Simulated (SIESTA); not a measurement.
# Co2NiPt2 in SIESTA: convergence with vacuum

Input of the first run (vacuum 6); the others differ in this setting and in those tied to it:

The input run.py:

```python
from ase import Atoms
from ase.calculators.siesta import Siesta
from ase.units import Ry, GPa

atoms = Atoms(
    ['Co', 'Pt', 'Ni', 'Pt', 'Co'],
    cell=[
        [2.68872429, 0.0, 0.0],
        [0.0, 2.68872429, 0.0],
        [0.0, 0.0, 13.3326],
    ],
    scaled_positions=[
        [0.0, 0.0, 0.2250123757],
        [0.5, 0.5, 0.3629056148],
        [0.0, 0.0, 0.5000010129],
        [0.5, 0.5, 0.637096411],
        [0.0, 0.0, 0.7749896502],
    ],
    pbc=True,
)

fdf = {
    'SCFMustConverge': False,
    'DM.InitSpin': ['  1   2.000', '  2   0.000', '  3   1.000', '  4   0.000', '  5   2.000'],
    'OccupationFunction': 'FD',
    'ElectronicTemperature': '0.05 eV',
    'Slab.DipoleCorrection': 'vacuum',
    'MaxSCFIterations': '200',
    'SCF.Mixer.Method': 'Pulay',
    'SCF.Mixer.Weight': '0.1',
    'SCF.Mixer.History': '10',
    'SCF.DM.Tolerance': '5.0e-05',
    'SCF.H.Tolerance': '1.0e-03 eV',
    'WriteForces': 'true',
    'Charge.Mulliken': 'end',
    'PAO.Basis': ['Co.1 5', 'n=3 0 2', '  2.527 0.000', 'n=4 0 2', '  7.356 0.000', 'n=3 1 2', '  2.822 0.000', 'n=4 1 1', '  7.356', 'n=3 2 2', '  4.649 0.000', 'Pt.2 5', 'n=5 0 2', '  2.732 0.000', 'n=6 0 2', '  7.326 0.000', 'n=5 1 2', '  3.260 0.000', 'n=6 1 1', '  7.326', 'n=5 2 2', '  5.692 0.000', 'Ni.3 5', 'n=3 0 2', '  2.432 0.000', 'n=4 0 2', '  7.095 0.000', 'n=3 1 2', '  2.716 0.000', 'n=4 1 1', '  7.095', 'n=3 2 2', '  4.466 0.000'],
}
calc = Siesta(
    label="Co2NiPt2",
    command="siesta < PREFIX.fdf > PREFIX.out",
    pseudo_path="pseudos",
    pseudo_qualifier="",
    xc=('GGA', 'PBE'),
    basis_set="DZP",
    mesh_cutoff=800 * Ry,
    energy_shift=0.003 * Ry,
    kpts=[6, 6, 1],
    spin="collinear",
    fdf_arguments=fdf,
)
atoms.calc = calc

print(f"energy = {atoms.get_potential_energy():.6f} eV")
free = atoms.get_potential_energy(force_consistent=True)
print(f"free energy = {free:.6f} eV")
print("forces (eV/A):")
print(atoms.get_forces(apply_constraint=False).round(6))
print("stress (GPa, Voigt order, tension positive):", (atoms.get_stress() / GPa).round(4))
```

Potentials or basis: PseudoDojo 0.4 standard (PBE files), DZP (energy shift 0.003 Ry; two zetas on semicore shells).

Run with:

```sh
$ python run.py
```

Hardware: 1 thread of Arm Neoverse V1, with other jobs on the host.

Q: The values tried are 6, 8, 10, 12, 15, 20, loosest first. From which on does the largest force stay within 0.005 eV/Å of the tightest run that finished?

A: From 8 on.

```
vacuum  energy less the tightest run, at zero smearing (meV/atom)  largest force (eV/Å)  SCF cycles  CPU time (s)  peak memory (GiB)
     6                                                      -0.48                 0.717          45           400                0.5
     8                                                       0.01                 0.704          45           400               0.51
    10                                                       0.00                 0.704          50           430               0.51
    12                                                       0.01                 0.703          47           430               0.54
    15                                                      -0.01                 0.704          48           410               0.53
    20                                                       0.00                 0.704          49           430               0.56
```

Against the tightest run, the energy stays within 1 meV/atom from 6 on. The tightest run that finished is the yardstick and may itself not be fully converged.

Caveat, for the tightest run too: the k mesh is coarse (spacing up to 0.39 Å⁻¹), so the values aren't converged; short orbitals over semicore shells can move pressures by several GPa; the basis of atomic orbitals isn't converged, which shifts pressures, moduli and gaps. Spin-orbit coupling is left out, which matters for the levels of Pt.
